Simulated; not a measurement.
Zr2Sn:

```
Sn Zr
1.0
     5.65121    0.00000    0.00000
    -2.82561    4.89409    0.00000
     0.00000    0.00000    4.95237
Sn Zr
2 4
Direct
  0.33333 0.66667 0.00000
  0.66667 0.33333 0.00000
  0.35091 0.00000 0.50000
  0.00000 0.35091 0.50000
  0.00000 0.00000 0.00000
  0.64909 0.64909 0.50000
```

The cell comes from a database or a generator and needn't be the stable form of this composition.

```yaml
Program: an electronic-structure code
Task: single point
Functional: PBE
Potentials_or_basis: built-in PAW
Cutoff: "420 eV (not typed: the program's choice for these potentials)"
k_mesh: 6 × 6 × 6
Occupations: fermi-dirac, width 0.05 eV
Spin: no spin polarisation
```

On this cell: pressure -0.2 GPa; largest force 0.015 eV/Å; band gap on the k mesh none (metal or under the smearing width).

The same run follows on a disturbed copy (atoms moved at random, drawn with an rms of 0.05 Å):

```
CELL_PARAMETERS angstrom
5.65121 0.00000 0.00000
-2.82561 4.89409 0.00000
0.00000 0.00000 4.95237
ATOMIC_POSITIONS crystal
Sn 0.32794 0.67297 0.99946
Sn 0.66319 0.32547 0.99707
Zr 0.36351 0.00411 0.50816
Zr 0.99270 0.35092 0.50145
Zr 0.99831 0.99544 0.00874
Zr 0.65058 0.64850 0.49758
```

What changes?

The energy (extrapolated to zero smearing) moves by +9.6 meV/atom; pressure 0.0 GPa; largest force 0.509 eV/Å; band gap on the k mesh none (metal or under the smearing width).

Forces in eV/Å, atoms in the order of the input:
```
Sn   0.305 -0.359  0.194
Sn  -0.124  0.338  0.325
Zr  -0.341 -0.227 -0.294
Zr   0.409  0.161 -0.063
Zr  -0.031  0.112 -0.206
Zr  -0.218 -0.027  0.044
```

Stress tensor (GPa, compression positive):
```
-0.72  0.25  0.10
 0.25 -0.15  0.03
 0.10  0.03  1.01
```

Of two timed runs behind this (PBE single point; inputs of 6 atoms), the shorter took 8.2 s of wall time and the longer 34 s, on 2 threads of Arm Neoverse V1. Launch command: `dft run input.yaml --threads 2 --pin off --max-ram 5120MiB --backend cpu --events-out ev --progress --plain --runs-dir out`. The hosts were shared, so the times are rough. The program was a development build.
